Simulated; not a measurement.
# In2O3 (R-3c): Hg in place of In, part 4 of 4

Aim: put Hg in place of In into a supercell of In2O3 (R-3c) with 40 atoms, relax the atoms and find what it costs and how the neighbours respond, in several charge states.

DFT PBE, scalar-relativistic, plane waves, PAW. The steps go on from the part before.

### 9 The log goes on: Hg_In, charge -1, atoms relaxed at the host's cell

The log, continued:

```text
  E_closure    = 0.000000  (closes the sum)
  E_deformation_potential = -17.047881  (in the stress; not in F)
  Σ components = -111387.957396   (vs F -111387.957396, Δ=0.00e0)
--- Forces (eV/Å), atoms counted from 1 ---
  atom   1  Hg    -0.00000000    -0.00000000     0.00246140
  atom   2  In     0.00266910    -0.00197947     0.00228794
  atom   3  In    -0.00304883    -0.00132178     0.00228794
  atom   4  In     0.00037972     0.00330125     0.00228794
  atom   5  In    -0.00000000     0.00000000    -0.02293494
  atom   6  In     0.00139770    -0.00643552     0.00578661
  atom   7  In    -0.00627217     0.00200732     0.00578661
  atom   8  In     0.00487447     0.00442820     0.00578661
  atom   9  In     0.00000000    -0.00000000     0.00114779
  atom  10  In     0.00215752     0.00637608    -0.00196169
  atom  11  In     0.00444308    -0.00505651    -0.00196169
  atom  12  In    -0.00660060    -0.00131957    -0.00196169
  atom  13  In     0.00000000    -0.00000000     0.00111070
  atom  14  In     0.00256646     0.00110693    -0.00206660
  atom  15  In    -0.00032460    -0.00277608    -0.00206660
  atom  16  In    -0.00224186     0.00166916    -0.00206660
  atom  17  O     -0.00471693    -0.00272687    -0.00318035
  atom  18  O     -0.00112114    -0.00717547    -0.00036692
  atom  19  O      0.00092158     0.00458732    -0.00479772
  atom  20  O      0.00482097    -0.00258264    -0.00799211
  atom  21  O     -0.00000308     0.00544842    -0.00318035
  atom  22  O     -0.00464711    -0.00288376    -0.00799211
  atom  23  O     -0.00565357     0.00455867    -0.00036692
  atom  24  O      0.00351195    -0.00309178    -0.00479772
  atom  25  O      0.00472001    -0.00272154    -0.00318035
  atom  26  O     -0.00443353    -0.00149555    -0.00479772
  atom  27  O     -0.00017385     0.00546640    -0.00799211
  atom  28  O      0.00677470     0.00261680    -0.00036692
  atom  29  O     -0.00679955    -0.00043980     0.00766092
  atom  30  O     -0.00314242    -0.00319033     0.00476400
  atom  31  O     -0.00149449     0.00231004     0.00242809
  atom  32  O     -0.00267650    -0.00096668     0.00351608
  atom  33  O      0.00378065    -0.00566868     0.00766092
  atom  34  O     -0.00125330    -0.00244929     0.00242809
  atom  35  O      0.00217542    -0.00183457     0.00351608
  atom  36  O      0.00433412    -0.00112625     0.00476400
  atom  37  O      0.00301889     0.00610848     0.00766092
  atom  38  O      0.00050108     0.00280126     0.00351608
  atom  39  O     -0.00119170     0.00431658     0.00476400
  atom  40  O      0.00274780     0.00013925     0.00242809
  max |Σ_I F_I| component: 1.97e-5 eV/Å
--- Charged-cell corrections in eV (Makov–Payne, q = -1.000 e, ε = [12.976, 12.976, 16.515]) ---
  F (periodic)     = -111387.957396  (uncorrected; the corrections below are reported, never added to it)
  E_corr1          = +0.179570  (monopole, q²α_M/2ε̄L, of the cell on which ε is isotropic)
  F Makov-Payne    = -111387.777826  (F + E_corr1; no measured alignment; for a localised charge, not one spread in a band: unchecked)
  no potential alignment in this run, which stands beside a crystal: run the host's input off dft write-host-input, and read the two finished runs by dft place-levels (neither reads a slab, a wire or a sheet, whose cell leaves a vacuum)
--- Band table (eV) ---
  k-point 0: bands = ["-103.4236", "-51.9542", "-51.9396", "-51.9396", "-8.8052", "-8.5401", "-8.5304", "-8.4887", "-8.3418", "-8.3068", "-8.2207", "-8.2044", "-8.1694", "-8.1492", "-8.0998", "-8.0706", "-8.0531", "-8.0225", "-8.0181", "-8.0108", "-7.9974", "-7.9776", "-7.9242", "-7.9196", "-7.8771", "-7.7934", "-7.7581", "-7.7370", "-3.9670", "-3.9519", "-3.9513", "-3.9261", "-3.8974", "-3.8864", "-3.8823", "-3.8765", "-3.8698", "-3.8640", "-3.8532", "-3.8182", "-3.8056", "-3.7987", "-3.7941", "-3.7889", "-3.7854", "-3.7705", "-3.7622", "-3.7606", "-3.7576", "-3.7475", "-3.7441", "-3.7313", "-3.7203", "-3.7098", "-3.6972", "-3.6926", "-3.6713", "-3.6629", "-3.6512", "-3.6473", "-3.6261", "-3.6222", "-3.6191", "-3.6087", "-3.6067", "-3.6006", "-3.5896", "-3.5855", "-3.5761", "-3.5497", "-3.5481", "-3.5366", "-3.5228", "-3.5207", "-3.5070", "-3.5010", "-3.4997", "-3.4786", "-3.4753", "-3.4733", "-3.4339", "-3.4311", "-3.4302", "-3.4138", "-3.4066", "-3.3977", "-3.3663", "-3.3009", "-3.2957", "-3.2876", "-3.2361", "-3.1845", "-3.1621", "-3.1556", "-3.1332", "-2.9457", "-2.8879", "-2.8714", "-2.7388", "-2.7032", "-2.5899", "-2.5837", "-2.5236", "3.0821", "3.2186", "3.2314", "3.4679", "3.5626", "3.5777", "3.6020", "3.9553", "3.9906", "4.0220", "4.0801", "4.1331", "4.2005", "4.3307", "4.3795", "4.4299", "4.7412", "4.7913", "4.9611", "4.9639", "4.9824", "5.1017", "5.4275", "5.4473", "5.4847", "5.8222", "5.8319", "5.9090", "5.9296", "5.9663", "6.1588", "6.1750", "6.2217", "6.2716", "6.3205", "6.4711", "6.5121", "6.6002", "6.7291", "6.7483", "6.7981", "6.8242", "6.8956", "6.9939", "7.0067", "7.0799", "7.1397", "7.1482", "7.2675", "7.2828", "7.3291", "7.4341", "7.4631", "7.5969", "7.6526", "7.6908", "7.7927", "7.8187", "7.8751", "8.0094", "8.0249", "8.0546", "8.0802", "8.1129", "8.1472", "8.1757", "8.1959", "8.2159", "8.2434", "8.2527", "8.2845", "8.3542", "8.3708", "8.3922", "8.4112", "8.8370", "8.8658", "10.8211", "12.6882", "13.0160", "13.0508", "13.4266", "13.6977", "13.7567", "13.7925", "13.8617", "13.9011", "13.9555", "14.3867", "14.5793", "14.6053", "14.6938", "15.5018", "15.5513", "15.5804", "15.6168", "16.6931", "16.8024", "16.8205", "16.8511", "17.3330", "17.4488", "17.4658", "17.5923", "17.6836", "17.7094", "17.8011", "17.8086", "17.8574", "18.0763", "18.0909", "18.1572", "18.1887", "18.2483", "18.4808", "18.5273", "18.5605"]
  k-point 1: bands = ["-103.4236", "-51.9542", "-51.9396", "-51.9396", "-8.7964", "-8.5477", "-8.5428", "-8.4932", "-8.3274", "-8.3131", "-8.2239", "-8.1662", "-8.1629", "-8.1333", "-8.1177", "-8.1070", "-8.0657", "-8.0227", "-8.0152", "-8.0010", "-7.9910", "-7.9823", "-7.9373", "-7.9023", "-7.8833", "-7.8026", "-7.7474", "-7.7335", "-3.9627", "-3.9537", "-3.9406", "-3.9203", "-3.9025", "-3.8916", "-3.8855", "-3.8723", "-3.8624", "-3.8541", "-3.8438", "-3.8323", "-3.8271", "-3.8167", "-3.8029", "-3.7938", "-3.7879", "-3.7763", "-3.7756", "-3.7648", "-3.7530", "-3.7438", "-3.7416", "-3.7286", "-3.7086", "-3.7036", "-3.6930", "-3.6827", "-3.6762", "-3.6708", "-3.6570", "-3.6509", "-3.6397", "-3.6352", "-3.6246", "-3.6126", "-3.6039", "-3.5884", "-3.5790", "-3.5763", "-3.5661", "-3.5623", "-3.5487", "-3.5392", "-3.5289", "-3.5270", "-3.5138", "-3.5022", "-3.4872", "-3.4773", "-3.4665", "-3.4606", "-3.4501", "-3.4389", "-3.4082", "-3.3950", "-3.3832", "-3.3484", "-3.3361", "-3.2968", "-3.2830", "-3.2611", "-3.2400", "-3.2303", "-3.1977", "-3.1831", "-3.1297", "-2.9753", "-2.9469", "-2.8095", "-2.7546", "-2.6923", "-2.6088", "-2.5633", "-2.5255", "3.0733", "3.2959", "3.3496", "3.4161", "3.5636", "3.6348", "3.6972", "3.8096", "3.8748", "3.9193", "3.9986", "4.0957", "4.1434", "4.2411", "4.4373", "4.4863", "4.6870", "4.8447", "4.9323", "5.1250", "5.1579", "5.3285", "5.4628", "5.5263", "5.5701", "5.6391", "5.6975", "5.7717", "5.8489", "5.9498", "6.0950", "6.1782", "6.2644", "6.3488", "6.4100", "6.4295", "6.4883", "6.5259", "6.6449", "6.6877", "6.7184", "6.7721", "6.8205", "6.9242", "6.9902", "7.1403", "7.2097", "7.2949", "7.3998", "7.4388", "7.4650", "7.4918", "7.5399", "7.6239", "7.6592", "7.7116", "7.8159", "7.8361", "7.8978", "7.9561", "7.9723", "8.0037", "8.0133", "8.0499", "8.0858", "8.1333", "8.1588", "8.1940", "8.2273", "8.2434", "8.2739", "8.2991", "8.3449", "8.3912", "8.4651", "8.8053", "8.8324", "11.0161", "12.5240", "12.7748", "12.8241", "13.4372", "13.6672", "13.8901", "13.9727", "14.1583", "14.2076", "14.2899", "14.3460", "14.3906", "14.6314", "14.8953", "15.1427", "15.7946", "15.8429", "16.0713", "16.2008", "16.2866", "16.3896", "16.4494", "16.7857", "16.8953", "17.1134", "17.1306", "17.5532", "17.6929", "18.0382", "18.0659", "18.1148", "18.4426", "18.5234", "18.5772", "18.6441", "18.6594", "18.7460", "18.7660", "18.8489"]
--- Relaxed structure (6 steps of the walk, 6 accepted, 0 SCFs on fresh bases) ---
  F+E_penalty+E_count = -111387.95739581 eV   max|allowed force component| = 2.294e-2 eV/Å
  atoms:
    - { symbol: Hg, position: [0.6235879940077698, 0.6235879940077698, 0.6235879940077698] }
    - { symbol: In, position: [0.14189357771864378, 0.14046087328861132, 0.6447817166397019] }
    - { symbol: In, position: [0.1404608732886114, 0.6447817166397019, 0.14189357771864386] }
    - { symbol: In, position: [0.6447817166397019, 0.1418935777186439, 0.1404608732886114] }
    - { symbol: In, position: [0.8501626124870398, 0.8501626124870398, 0.8501626124870397] }
    - { symbol: In, position: [0.35474656626575163, 0.3553610459933778, 0.8599464222300082] }
    - { symbol: In, position: [0.3553610459933779, 0.8599464222300084, 0.3547465662657517] }
    - { symbol: In, position: [0.8599464222300083, 0.35474656626575174, 0.3553610459933778] }
    - { symbol: In, position: [0.35721875121547586, 0.35721875121547586, 0.35721875121547586] }
    - { symbol: In, position: [0.8559379104682158, 0.857006585011558, 0.35915199453441976] }
    - { symbol: In, position: [0.8570065850115579, 0.3591519945344198, 0.8559379104682157] }
    - { symbol: In, position: [0.35915199453441965, 0.8559379104682157, 0.8570065850115578] }
    - { symbol: In, position: [0.14203260167511284, 0.14203260167511284, 0.1420326016751128] }
    - { symbol: In, position: [0.6444955303270743, 0.6428087294333162, 0.14274702403758965] }
    - { symbol: In, position: [0.6428087294333161, 0.14274702403758993, 0.6444955303270741] }
    - { symbol: In, position: [0.1427470240375897, 0.6444955303270741, 0.642808729433316] }
    - { symbol: O, position: [0.6022528380288408, 0.2527184703828178, 0.39920547650672406] }
    - { symbol: O, position: [0.10078606006645918, 0.7504323503664005, 0.3961795421161692] }
    - { symbol: O, position: [0.1023284209333652, 0.25085842327988805, 0.8993289698809298] }
    - { symbol: O, position: [0.5993605729380379, 0.7571657593944785, 0.9093439183809491] }
    - { symbol: O, position: [0.2527184703828179, 0.3992054765067242, 0.6022528380288409] }
    - { symbol: O, position: [0.7571657593944785, 0.9093439183809493, 0.5993605729380378] }
    - { symbol: O, position: [0.7504323503664007, 0.39617954211616935, 0.1007860600664593] }
    - { symbol: O, position: [0.25085842327988817, 0.8993289698809299, 0.10232842093336508] }
    - { symbol: O, position: [0.3992054765067242, 0.6022528380288409, 0.2527184703828178] }
    - { symbol: O, position: [0.8993289698809298, 0.10232842093336514, 0.25085842327988805] }
    - { symbol: O, position: [0.9093439183809491, 0.5993605729380377, 0.7571657593944784] }
    - { symbol: O, position: [0.3961795421161693, 0.1007860600664593, 0.7504323503664005] }
    - { symbol: O, position: [0.3803351381211891, 0.7644714116818245, 0.6014333919020437] }
    - { symbol: O, position: [0.901316147674233, 0.2548039729131144, 0.6011488829175669] }
    - { symbol: O, position: [0.9002555676474173, 0.7552415456617465, 0.09885725389005984] }
    - { symbol: O, position: [0.39844207407264975, 0.24724355224278263, 0.10415032366664712] }
    - { symbol: O, position: [0.6014333919020439, 0.3803351381211892, 0.7644714116818246] }
    - { symbol: O, position: [0.09885725389006028, 0.9002555676474173, 0.7552415456617463] }
    - { symbol: O, position: [0.10415032366664714, 0.39844207407264975, 0.24724355224278255] }
    - { symbol: O, position: [0.601148882917567, 0.9013161476742331, 0.2548039729131145] }
    - { symbol: O, position: [0.7644714116818245, 0.6014333919020439, 0.3803351381211891] }
    - { symbol: O, position: [0.24724355224278255, 0.10415032366664714, 0.39844207407264975] }
    - { symbol: O, position: [0.2548039729131145, 0.6011488829175669, 0.9013161476742328] }
    - { symbol: O, position: [0.7552415456617463, 0.09885725389006006, 0.9002555676474172] }
```

Run time: 40 s. Hardware: 8 threads of Arm Neoverse V2, shared host; peak memory 1.5 GiB.

The steps of the relaxation:

| step | energy from step 1 (eV/cell) | largest force component (eV/Å) |
| --- | --- | --- |
| 1 | 0.0000 | 0.6515 |
| 2 | -0.1862 | 0.2929 |
| 3 | -0.2072 | 0.1761 |
| 4 | -0.2198 | 0.0746 |
| 5 | -0.2222 | 0.0230 |
| 6 | -0.2222 | 0.0229 |

Step 1 is the start. Step 6 solves the same geometry again.

Largest move: Hg1, 0.22 Å.

Result: free energy -111387.957 eV, gap on the mesh 1.96 eV.

Density in a lattice plane of the grid's cell (edges 8.10 and 8.10 Å, at 0.099 of the third edge), which holds O.

Ten even steps from ' ' (0.03 e/Å³) to '@' (7.35 e/Å³):
```
                                ..--++--..      
                                ..**@@##::      
                                  --++==..      
                ::++++..                        
                --@@@@--                        
    ::++==::    ::==++::    ::====..            
  ..==@@@@==              ..==@@@@--            
    ::++++::                ::++++::            
      ....                    ....              
            ..                                  
        ..--++--                                
        ..##@@**..                              
        ..--++--..                              
            ..                          ::++++::
                                        --%%@@==
    ::====..                ::====..    ..==++::
  ..==@@@@--                ==@@@@==..          
    ::++++::                ::++**::            
      ....                    ....              
                                    ..          
```
Columns run along the first of these edges and rows up along the second, over one cell in 24 and 20 even steps from the bottom left corner. Atoms in the plane (fractional): O at (0.90, 0.25), O at (0.40, 0.75), O at (0.25, 0.40), O at (0.76, 0.90).

ELF in the same plane.

Values, 12 rows by 12 columns:
```
0.05 0.28 0.17 0.03 0.11 0.16 0.04 0.15 0.80 0.41 0.83 0.20
0.03 0.10 0.08 0.10 0.72 0.81 0.40 0.07 0.63 0.80 0.73 0.12
0.08 0.18 0.21 0.18 0.78 0.42 0.63 0.17 0.19 0.15 0.09 0.03
0.12 0.14 0.03 0.19 0.68 0.81 0.30 0.15 0.04 0.20 0.07 0.14
0.12 0.24 0.15 0.17 0.07 0.17 0.12 0.25 0.15 0.17 0.08 0.23
0.05 0.12 0.34 0.65 0.40 0.03 0.05 0.13 0.12 0.08 0.03 0.05
0.03 0.20 0.82 0.40 0.81 0.13 0.06 0.27 0.16 0.03 0.09 0.15
0.43 0.08 0.69 0.79 0.69 0.08 0.03 0.09 0.08 0.08 0.71 0.81
0.69 0.17 0.19 0.16 0.08 0.03 0.07 0.17 0.20 0.16 0.80 0.41
0.29 0.14 0.03 0.20 0.10 0.21 0.12 0.16 0.03 0.19 0.67 0.82
0.11 0.24 0.15 0.18 0.11 0.32 0.14 0.24 0.13 0.17 0.07 0.17
0.05 0.13 0.12 0.07 0.04 0.06 0.06 0.12 0.27 0.70 0.48 0.04
```
Columns run along the first of these edges and rows up along the second, over one cell in 12 and 12 even steps from the bottom left corner. Atoms in the plane (fractional): O at (0.90, 0.25), O at (0.40, 0.75), O at (0.25, 0.40), O at (0.76, 0.90).

Both are smooth fields of the valence electrons: close to the nuclei they are not physical.

Maxima of ELF outside the ion cores: 0.85 beside O, off the lines to its neighbours, 0.7 Å from O; 0.85 in the shell around O, 0.6 Å from O.

ELF in the plane through atom 14 (In) and two of its nearest O neighbours, 7.2 Å on a side, that atom in the middle and its first bond to the right.

Ten even steps from '0' (0.00) to '9' (0.83):
```
9898510000012200121100027
9986210123331222211110014
5642101368997311111111111
1110012699789830001112222
0000013798569840000122112
0000001589999630000122001
0000000146643210012212222
1100000011122221368863111
0001233212200022499899520
0014788522100012597479720
0136999832200022489899610
0136999841222221257875201
0124688621111111011111114
0112343200146763112222215
0001100001479985212211214
0000000001378985112212212
0000111111125653111222111
0001111222221211001111110
0001111210012100000246653
```
Atoms in the plane (Å from the middle): O (2.1, 0.0), In (0.0, 0.0), O (-0.5, 2.1).

### 10 The neighbours

| state | neighbours of the first change (round the atom where it ends) | largest move from the ideal sites (Å) | cell moment (μB) | gap on the mesh (eV) |
| --- | --- | --- | --- | --- |
| ideal sites | 3 O at 2.16, 3 O at 2.29 Å |  | 0.00 |  |
| charge 0 | 3 O at 2.24, 3 O at 2.42 Å | 0.12 | 1.00 | none |
| charge -1 | 3 O at 2.23, 3 O at 2.60 Å | 0.29 | 0.00 | 1.96 |

### 11 Charge states against the Fermi level

dft place-levels adds the point-charge and alignment terms and sets the Fermi level at the host's valence top:

| charge | point-charge term (eV) | alignment (eV) | energy over the neutral state (eV) |
| --- | --- | --- | --- |
| 0 | 0.00 | 0.00 | 0.00 |
| -1 | 0.18 | -0.19 | 0.61 |

| Fermi level (eV) | lowest charge |
| --- | --- |
| 0.00 | 0 |
| 0.12 | 0 |
| 0.24 | 0 |
| 0.36 | 0 |
| 0.48 | 0 |
| 0.60 | 0 |
| 0.72 | -1 |
| 0.84 | -1 |
| 0.96 | -1 |

### 12 Summary of results

What follows sums up all 4 parts.

| quantity | value |
| --- | --- |
| formation energy, neutral | 4.59 eV |
| largest move, neutral | 0.12 Å |
| host gap | 0.96 eV |
| transition levels over the valence top | (0/-1) 0.61 eV |

**Reading.** With atoms taken from and given to the elements' standard states, the neutral defect costs 4.59 eV; that is one limit of the chemical potentials, and it holds no correction for gases. In the neutral cell the 6 nearest neighbours move out by 0.11 Å on average. With charge the mean shift is +0.20 Å at -1. Across the gap the lowest charge state goes 0 → -1. The program doubts the potential alignment. The levels are placed in the host's semilocal Kohn-Sham gap. A cell of 40 atoms is small: the defect feels its images, and no test of size was made. Spin–orbit coupling is left out.
